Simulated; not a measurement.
# CH₂BrIO₂: a short trajectory

What does CH₂BrIO₂ do in its first 10 fs with a Nosé-Hoover thermostat, with the temperature set to 1500 K?

The runs use an electronic-structure code, Gaussian basis; r2SCAN/def2-SVP with rVV10 dispersion.

## (1) The relaxed structure

The geometry comes from an earlier relaxation with PBE0-D4 in a triple-zeta def2 set; it is a stationary point, not always the lowest conformer. I takes the def2 core potential; no spin-orbit term is included.

SMILES `OC(O)(Br)I`, 7 atoms, charge 0, spin multiplicity 1.

Atoms are counted from 1 here; the program's logs count them from 0.

Bond lengths: O1–C2 1.361 Å, O1–H6 0.968 Å, C2–O3 1.362 Å, C2–Br4 1.961 Å, C2–I5 2.178 Å, O3–H7 0.967 Å. Angles: C2–O1–H6 107.7°, O1–C2–O3 113.9°, O1–C2–Br4 111.5°, O1–C2–I5 104.9°, O3–C2–Br4 105.0°, O3–C2–I5 111.9°, Br4–C2–I5 109.8°, C2–O3–H7 107.6°.

## (2) Dynamics

Input file in.yaml:

```yaml
crystal:
  periodic: [false, false, false]
  atoms:
    - {symbol: O, position_ang: [-0.717218, 0.148395, 0.988008]}
    - {symbol: C, position_ang: [-0.052253, 0.130803, -0.199842]}
    - {symbol: O, position_ang: [0.900900, -0.838974, -0.283810]}
    - {symbol: Br, position_ang: [-1.265899, -0.219578, -1.699505]}
    - {symbol: I, position_ang: [0.800981, 2.125828, -0.393395]}
    - {symbol: H, position_ang: [-1.133771, -0.717988, 1.104659]}
    - {symbol: H, position_ang: [1.528460, -0.696587, 0.438086]}
basis:
  gaussian: {orbitals: def2-SVP}
hamiltonian: {xc: {name: r2SCAN}, dispersion: rvv10}
md: {timestep: 0.5 fs, n_steps: 20, ensemble: nvt_nose_hoover, temperature: 1500, initial_velocities: maxwell_boltzmann, seed: 60}
```

The run is started by

```bash
dft run in.yaml --threads 4 --pin off --events-out ev --progress --plain --max-ram 10444MiB
```

Standard output:

```text
Functional definition: r2SCAN+rVV10
  name "r2SCAN+rVV10"
  cite "Furness, Kaplan, Ning, Perdew & Sun, J. Phys. Chem. Lett. 11, 8208 (2020) doi:10.1021/acs.jpclett.0c02405"
  cite "Furness, Kaplan, Ning, Perdew & Sun, J. Phys. Chem. Lett. 11, 9248 (2020) doi:10.1021/acs.jpclett.0c03077"
  cite "Vydrov & Van Voorhis, J. Chem. Phys. 133, 244103 (2010) doi:10.1063/1.3521275"
  cite "Sabatini, Gorni & de Gironcoli, Phys. Rev. B 87, 041108(R) (2013) doi:10.1103/PhysRevB.87.041108"
  cite "Ning et al., Phys. Rev. B 106, 075422 (2022) doi:10.1103/PhysRevB.106.075422"
  parent "r2scan"
  parameter k0 = 0.174
  parameter k1 = 0.065
  parameter a1 = 4.9479
  exchange = r2scan_x(k0 = k0, k1 = k1, a1 = a1)
  correlation = r2scan_c + rvv10(11.95, 0.0093)
1221 factors; their error is unknown
mean field evaluation 1: about -83290.0073 eV, gradient 5.4e1 eV
mean field evaluation 2: about -83275.2505 eV, gradient 1.0e2 eV
mean field evaluation 4: about -83294.8082 eV, gradient 6.3e0 eV
mean field evaluation 8: about -83294.8932 eV, gradient 4.7e-2 eV
mean field evaluation 16: about -83294.8174 eV, gradient 2.6e-5 eV
mean field -83294.81739019 eV, -3061.0280798346 hartree, gradient 2.6e-5 eV, S^2 0.000000; 0 other end points of the search recorded, 0 dependent functions left out
the calculation of the forces begins
reference -83294.81739791 eV, -3061.0280801180 hartree; 42, 42 occupied and 68, 68 virtual orbitals, 1221 factors
md step     0: t =     0.00 fs  T =  1500.0 K  F+E_penalty+E_count = -83294.81739019 eV  E_kin = 0.969450 eV  conserved = -83293.84794020 eV  (28 SCF iters)
these checks for a lower state are left out or cut short: starts, cluster_reference, orbital_swaps, neighbouring_geometries, increment
1221 factors; their error is unknown
mean field -83294.79787787 eV, -3061.0273627700 hartree, gradient 1.8e-5 eV, S^2 0.000000; 0 other end points of the search recorded, 0 dependent functions left out
the calculation of the forces begins
reference -83294.79788560 eV, -3061.0273630541 hartree; 42, 42 occupied and 68, 68 virtual orbitals, 1221 factors
md step     1: t =     0.50 fs  T =  1470.6 K  F+E_penalty+E_count = -83294.79787787 eV  E_kin = 0.950454 eV  conserved = -83293.84742394 eV  (30 SCF iters)
these checks for a lower state are left out or cut short: starts, cluster_reference, orbital_swaps, neighbouring_geometries, increment
1221 factors; their error is unknown
mean field -83294.74858044 eV, -3061.0255511230 hartree, gradient 1.8e-5 eV, S^2 0.000000; 0 other end points of the search recorded, 0 dependent functions left out
the calculation of the forces begins
reference -83294.74858819 eV, -3061.0255514077 hartree; 42, 42 occupied and 68, 68 virtual orbitals, 1221 factors
md step     2: t =     1.00 fs  T =  1396.4 K  F+E_penalty+E_count = -83294.74858044 eV  E_kin = 0.902475 eV  conserved = -83293.84610691 eV  (30 SCF iters)
these checks for a lower state are left out or cut short: starts, cluster_reference, orbital_swaps, neighbouring_geometries, increment
1221 factors; their error is unknown
mean field evaluation 32: about -83294.7575 eV, gradient 1.6e0 eV
mean field -83294.68962695 eV, -3061.0233846221 hartree, gradient 1.8e-5 eV, S^2 0.000000; 0 other end points of the search recorded, 0 dependent functions left out
the calculation of the forces begins
reference -83294.68963472 eV, -3061.0233849076 hartree; 42, 42 occupied and 68, 68 virtual orbitals, 1221 factors
md step     3: t =     1.50 fs  T =  1307.3 K  F+E_penalty+E_count = -83294.68962695 eV  E_kin = 0.844908 eV  conserved = -83293.84472466 eV  (30 SCF iters)
these checks for a lower state are left out or cut short: starts, cluster_reference, orbital_swaps, neighbouring_geometries, increment
1221 factors; their error is unknown
mean field -83294.64219977 eV, -3061.0216417051 hartree, gradient 1.8e-5 eV, S^2 0.000000; 0 other end points of the search recorded, 0 dependent functions left out
the calculation of the forces begins
reference -83294.64220755 eV, -3061.0216419913 hartree; 42, 42 occupied and 68, 68 virtual orbitals, 1221 factors
md step     4: t =     2.00 fs  T =  1235.0 K  F+E_penalty+E_count = -83294.64219977 eV  E_kin = 0.798202 eV  conserved = -83293.84401283 eV  (30 SCF iters)
these checks for a lower state are left out or cut short: starts, cluster_reference, orbital_swaps, neighbouring_geometries, increment
1221 factors; their error is unknown
mean field -83294.61744037 eV, -3061.0207318139 hartree, gradient 1.8e-5 eV, S^2 0.000000; 0 other end points of the search recorded, 0 dependent functions left out
the calculation of the forces begins
reference -83294.61744818 eV, -3061.0207321012 hartree; 42, 42 occupied and 68, 68 virtual orbitals, 1221 factors
md step     5: t =     2.50 fs  T =  1196.4 K  F+E_penalty+E_count = -83294.61744037 eV  E_kin = 0.773261 eV  conserved = -83293.84420927 eV  (31 SCF iters)
these checks for a lower state are left out or cut short: starts, cluster_reference, orbital_swaps, neighbouring_geometries, increment
1221 factors; their error is unknown
mean field -83294.61268728 eV, -3061.0205571412 hartree, gradient 1.8e-5 eV, S^2 0.000000; 0 other end points of the search recorded, 0 dependent functions left out
the calculation of the forces begins
reference -83294.61269513 eV, -3061.0205574296 hartree; 42, 42 occupied and 68, 68 virtual orbitals, 1221 factors
md step     6: t =     3.00 fs  T =  1188.0 K  F+E_penalty+E_count = -83294.61268728 eV  E_kin = 0.767785 eV  conserved = -83293.84495531 eV  (31 SCF iters)
these checks for a lower state are left out or cut short: starts, cluster_reference, orbital_swaps, neighbouring_geometries, increment
1221 factors; their error is unknown
mean field evaluation 64: about -83294.6165 eV, gradient 3.6e-4 eV
mean field -83294.61648972 eV, -3061.0206968784 hartree, gradient 1.8e-5 eV, S^2 0.000000; 0 other end points of the search recorded, 0 dependent functions left out
the calculation of the forces begins
reference -83294.61649760 eV, -3061.0206971679 hartree; 42, 42 occupied and 68, 68 virtual orbitals, 1221 factors
md step     7: t =     3.50 fs  T =  1192.7 K  F+E_penalty+E_count = -83294.61648972 eV  E_kin = 0.770847 eV  conserved = -83293.84572695 eV  (31 SCF iters)
these checks for a lower state are left out or cut short: starts, cluster_reference, orbital_swaps, neighbouring_geometries, increment
1221 factors; their error is unknown
mean field -83294.61639703 eV, -3061.0206934720 hartree, gradient 1.8e-5 eV, S^2 0.000000; 0 other end points of the search recorded, 0 dependent functions left out
the calculation of the forces begins
reference -83294.61640494 eV, -3061.0206937626 hartree; 42, 42 occupied and 68, 68 virtual orbitals, 1221 factors
md step     8: t =     4.00 fs  T =  1191.8 K  F+E_penalty+E_count = -83294.61639703 eV  E_kin = 0.770258 eV  conserved = -83293.84626246 eV  (31 SCF iters)
these checks for a lower state are left out or cut short: starts, cluster_reference, orbital_swaps, neighbouring_geometries, increment
1221 factors; their error is unknown
mean field -83294.60337597 eV, -3061.0202149569 hartree, gradient 1.8e-5 eV, S^2 0.000000; 0 other end points of the search recorded, 0 dependent functions left out
the calculation of the forces begins
reference -83294.60338390 eV, -3061.0202152482 hartree; 42, 42 occupied and 68, 68 virtual orbitals, 1221 factors
md step     9: t =     4.50 fs  T =  1171.3 K  F+E_penalty+E_count = -83294.60337597 eV  E_kin = 0.756986 eV  conserved = -83293.84655987 eV  (31 SCF iters)
these checks for a lower state are left out or cut short: starts, cluster_reference, orbital_swaps, neighbouring_geometries, increment
1221 factors; their error is unknown
mean field -83294.57250656 eV, -3061.0190805271 hartree, gradient 1.8e-5 eV, S^2 0.000000; 0 other end points of the search recorded, 0 dependent functions left out
the calculation of the forces begins
reference -83294.57251450 eV, -3061.0190808186 hartree; 42, 42 occupied and 68, 68 virtual orbitals, 1221 factors
md step    10: t =     5.00 fs  T =  1123.5 K  F+E_penalty+E_count = -83294.57250656 eV  E_kin = 0.726112 eV  conserved = -83293.84661731 eV  (30 SCF iters)
these checks for a lower state are left out or cut short: starts, cluster_reference, orbital_swaps, neighbouring_geometries, increment
1221 factors; their error is unknown
mean field -83294.52339801 eV, -3061.0172758212 hartree, gradient 1.8e-5 eV, S^2 0.000000; 0 other end points of the search recorded, 0 dependent functions left out
the calculation of the forces begins
reference -83294.52340594 eV, -3061.0172761125 hartree; 42, 42 occupied and 68, 68 virtual orbitals, 1221 factors
md step    11: t =     5.50 fs  T =  1048.1 K  F+E_penalty+E_count = -83294.52339801 eV  E_kin = 0.677404 eV  conserved = -83293.84627575 eV  (31 SCF iters)
these checks for a lower state are left out or cut short: starts, cluster_reference, orbital_swaps, neighbouring_geometries, increment
1221 factors; their error is unknown
mean field evaluation 96: about -83294.5371 eV, gradient 5.2e-3 eV
mean field -83294.46245727 eV, -3061.0150362902 hartree, gradient 1.8e-5 eV, S^2 0.000000; 0 other end points of the search recorded, 0 dependent functions left out
the calculation of the forces begins
reference -83294.46246518 eV, -3061.0150365810 hartree; 42, 42 occupied and 68, 68 virtual orbitals, 1221 factors
md step    12: t =     6.00 fs  T =   955.3 K  F+E_penalty+E_count = -83294.46245727 eV  E_kin = 0.617438 eV  conserved = -83293.84536565 eV  (31 SCF iters)
these checks for a lower state are left out or cut short: starts, cluster_reference, orbital_swaps, neighbouring_geometries, increment
1221 factors; their error is unknown
mean field -83294.40471704 eV, -3061.0129143758 hartree, gradient 1.8e-5 eV, S^2 0.000000; 0 other end points of the search recorded, 0 dependent functions left out
the calculation of the forces begins
reference -83294.40472494 eV, -3061.0129146662 hartree; 42, 42 occupied and 68, 68 virtual orbitals, 1221 factors
md step    13: t =     6.50 fs  T =   868.0 K  F+E_penalty+E_count = -83294.40471704 eV  E_kin = 0.561017 eV  conserved = -83293.84411594 eV  (31 SCF iters)
these checks for a lower state are left out or cut short: starts, cluster_reference, orbital_swaps, neighbouring_geometries, increment
1221 factors; their error is unknown
mean field -83294.36959091 eV, -3061.0116235145 hartree, gradient 1.8e-5 eV, S^2 0.000000; 0 other end points of the search recorded, 0 dependent functions left out
the calculation of the forces begins
reference -83294.36959880 eV, -3061.0116238046 hartree; 42, 42 occupied and 68, 68 virtual orbitals, 1221 factors
md step    14: t =     7.00 fs  T =   815.0 K  F+E_penalty+E_count = -83294.36959091 eV  E_kin = 0.526754 eV  conserved = -83293.84332853 eV  (31 SCF iters)
these checks for a lower state are left out or cut short: starts, cluster_reference, orbital_swaps, neighbouring_geometries, increment
1221 factors; their error is unknown
mean field -83294.36880041 eV, -3061.0115944642 hartree, gradient 1.9e-5 eV, S^2 0.000000; 0 other end points of the search recorded, 0 dependent functions left out
the calculation of the forces begins
reference -83294.36880830 eV, -3061.0115947542 hartree; 42, 42 occupied and 68, 68 virtual orbitals, 1221 factors
md step    15: t =     7.50 fs  T =   813.3 K  F+E_penalty+E_count = -83294.36880041 eV  E_kin = 0.525606 eV  conserved = -83293.84377077 eV  (31 SCF iters)
these checks for a lower state are left out or cut short: starts, cluster_reference, orbital_swaps, neighbouring_geometries, increment
1221 factors; their error is unknown
mean field evaluation 128: about -83294.3955 eV, gradient 1.8e-5 eV
mean field -83294.39549955 eV, -3061.0125756392 hartree, gradient 1.8e-5 eV, S^2 0.000000; 0 other end points of the search recorded, 0 dependent functions left out
the calculation of the forces begins
reference -83294.39550744 eV, -3061.0125759293 hartree; 42, 42 occupied and 68, 68 virtual orbitals, 1221 factors
md step    16: t =     8.00 fs  T =   852.4 K  F+E_penalty+E_count = -83294.39549955 eV  E_kin = 0.550898 eV  conserved = -83293.84527763 eV  (31 SCF iters)
these checks for a lower state are left out or cut short: starts, cluster_reference, orbital_swaps, neighbouring_geometries, increment
1221 factors; their error is unknown
mean field -83294.42686253 eV, -3061.0137282075 hartree, gradient 1.8e-5 eV, S^2 0.000000; 0 other end points of the search recorded, 0 dependent functions left out
the calculation of the forces begins
reference -83294.42687042 eV, -3061.0137284977 hartree; 42, 42 occupied and 68, 68 virtual orbitals, 1221 factors
md step    17: t =     8.50 fs  T =   898.7 K  F+E_penalty+E_count = -83294.42686253 eV  E_kin = 0.580838 eV  conserved = -83293.84681723 eV  (31 SCF iters)
these checks for a lower state are left out or cut short: starts, cluster_reference, orbital_swaps, neighbouring_geometries, increment
1221 factors; their error is unknown
mean field -83294.43921231 eV, -3061.0141820536 hartree, gradient 1.8e-5 eV, S^2 0.000000; 0 other end points of the search recorded, 0 dependent functions left out
the calculation of the forces begins
reference -83294.43922021 eV, -3061.0141823441 hartree; 42, 42 occupied and 68, 68 virtual orbitals, 1221 factors
1221 factors; their error is unknown
mean field evaluation 160: about -83294.4392 eV, gradient 1.2e-3 eV
mean field -83294.43921231 eV, -3061.0141820536 hartree, gradient 1.8e-5 eV, S^2 0.000000; 1 other end points of the search recorded, 0 dependent functions left out
the calculation of the forces begins
reference -83294.43922021 eV, -3061.0141823441 hartree; 42, 42 occupied and 68, 68 virtual orbitals, 1221 factors
md step    18: t =     9.00 fs  T =   917.1 K  F+E_penalty+E_count = -83294.43921231 eV  E_kin = 0.592703 eV  conserved = -83293.84743411 eV  (29 SCF iters)
these checks for a lower state are left out or cut short: starts, cluster_reference, orbital_swaps, neighbouring_geometries, increment
1221 factors; their error is unknown
mean field -83294.42254352 eV, -3061.0135694870 hartree, gradient 1.8e-5 eV, S^2 0.000000; 0 other end points of the search recorded, 0 dependent functions left out
the calculation of the forces begins
reference -83294.42255143 eV, -3061.0135697777 hartree; 42, 42 occupied and 68, 68 virtual orbitals, 1221 factors
md step    19: t =     9.50 fs  T =   892.4 K  F+E_penalty+E_count = -83294.42254352 eV  E_kin = 0.576739 eV  conserved = -83293.84687349 eV  (31 SCF iters)
these checks for a lower state are left out or cut short: starts, cluster_reference, orbital_swaps, neighbouring_geometries, increment
1221 factors; their error is unknown
mean field -83294.38481174 eV, -3061.0121828696 hartree, gradient 1.8e-5 eV, S^2 0.000000; 0 other end points of the search recorded, 0 dependent functions left out
the calculation of the forces begins
reference -83294.38481965 eV, -3061.0121831605 hartree; 42, 42 occupied and 68, 68 virtual orbitals, 1221 factors
1221 factors; their error is unknown
mean field evaluation 192: about -83294.3848 eV, gradient 7.5e-3 eV
mean field -83294.38481174 eV, -3061.0121828696 hartree, gradient 1.8e-5 eV, S^2 0.000000; 1 other end points of the search recorded, 0 dependent functions left out
the calculation of the forces begins
reference -83294.38481965 eV, -3061.0121831605 hartree; 42, 42 occupied and 68, 68 virtual orbitals, 1221 factors
md step    20: t =    10.00 fs  T =   836.2 K  F+E_penalty+E_count = -83294.38481174 eV  E_kin = 0.540467 eV  conserved = -83293.84556266 eV  (29 SCF iters)
Total energy: -83294.38481965 eV, -3061.0121831605 hartree
Atom 0 at    -0.630731     0.250225     1.034691 Å, force    -0.318069     1.574419     1.432266 eV/Å
Atom 1 at    -0.008987     0.207794    -0.110303 Å, force    -0.881915     0.087220    -2.113430 eV/Å
Atom 2 at     0.839109    -0.762081    -0.339299 Å, force     2.555312    -2.325896     0.829242 eV/Å
Atom 3 at    -1.285934    -0.255774    -1.739943 Å, force    -0.198051     0.465689     0.492859 eV/Å
Atom 4 at     0.805138     2.119060    -0.375779 Å, force     0.640815     1.584617    -0.346415 eV/Å
Atom 5 at    -1.005052    -0.580043     1.253310 Å, force    -0.834040    -1.930034     0.319226 eV/Å
Atom 6 at     1.557037    -0.867298     0.349942 Å, force    -0.964053     0.543985    -0.613749 eV/Å
Dipole moment:     0.306239    -0.349996     0.651299 e Å
```

Run time: 83 s. Hardware: 4 threads of Arm Neoverse V1, shared host.

## (3) The trajectory

Step by step, with energies from the first frame:

| time (fs) | T (K) | potential (meV) | conserved (meV) | C2–Br4 (Å) |
| --- | --- | --- | --- | --- |
| 0.0 | 1500 | 0.0 | 0.00 | 1.961 |
| 0.5 | 1471 | 19.5 | 0.52 | 1.971 |
| 1.0 | 1396 | 68.8 | 1.83 | 1.981 |
| 1.5 | 1307 | 127.8 | 3.22 | 1.991 |
| 2.0 | 1235 | 175.2 | 3.93 | 2.001 |
| 2.5 | 1196 | 199.9 | 3.73 | 2.011 |
| 3.0 | 1188 | 204.7 | 2.99 | 2.021 |
| 3.5 | 1193 | 200.9 | 2.21 | 2.031 |
| 4.0 | 1192 | 201.0 | 1.68 | 2.040 |
| 4.5 | 1171 | 214.0 | 1.38 | 2.049 |
| 5.0 | 1123 | 244.9 | 1.32 | 2.058 |
| 5.5 | 1048 | 294.0 | 1.66 | 2.066 |
| 6.0 | 955 | 354.9 | 2.57 | 2.074 |
| 6.5 | 868 | 412.7 | 3.82 | 2.082 |
| 7.0 | 815 | 447.8 | 4.61 | 2.089 |
| 7.5 | 813 | 448.6 | 4.17 | 2.095 |
| 8.0 | 852 | 421.9 | 2.66 | 2.102 |
| 8.5 | 899 | 390.5 | 1.12 | 2.107 |
| 9.0 | 917 | 378.2 | 0.51 | 2.112 |
| 9.5 | 892 | 394.8 | 1.07 | 2.117 |
| 10.0 | 836 | 432.6 | 2.38 | 2.122 |

Positions (Å) and forces (eV/Å) at 10.0 fs:

```xyz
7

O    -0.631    0.250    1.035   -0.318    1.574    1.432
C    -0.009    0.208   -0.110   -0.882    0.087   -2.113
O     0.839   -0.762   -0.339    2.555   -2.326    0.829
Br   -1.286   -0.256   -1.740   -0.198    0.466    0.493
I     0.805    2.119   -0.376    0.641    1.585   -0.346
H    -1.005   -0.580    1.253   -0.834   -1.930    0.319
H     1.557   -0.867    0.350   -0.964    0.544   -0.614
```

## (4) Outcome

```
                              quantity                           value
                                length              20 steps of 0.5 fs
     temperature, first and last frame                     1500, 836 K
              temperature, second half  mean 911 K, from 813 to 1123 K
                swing of the potential                         449 meV
largest change of the conserved energy                        4.61 meV
                       range of C2–Br4                1.961 to 2.122 Å
```

What this shows: From 1500 K at the start the temperature swings between 813 and 1500 K: with 7 atoms it has no steady value yet; starting near a minimum, about half of the kinetic energy flows into the potential. The conserved energy moves by 4.61 meV, 1.0 % of the potential's swing, so the step is short enough for this stretch. C2–Br4 swings most, by 0.16 Å; no bond breaks. A run of 10 fs gives no averages.
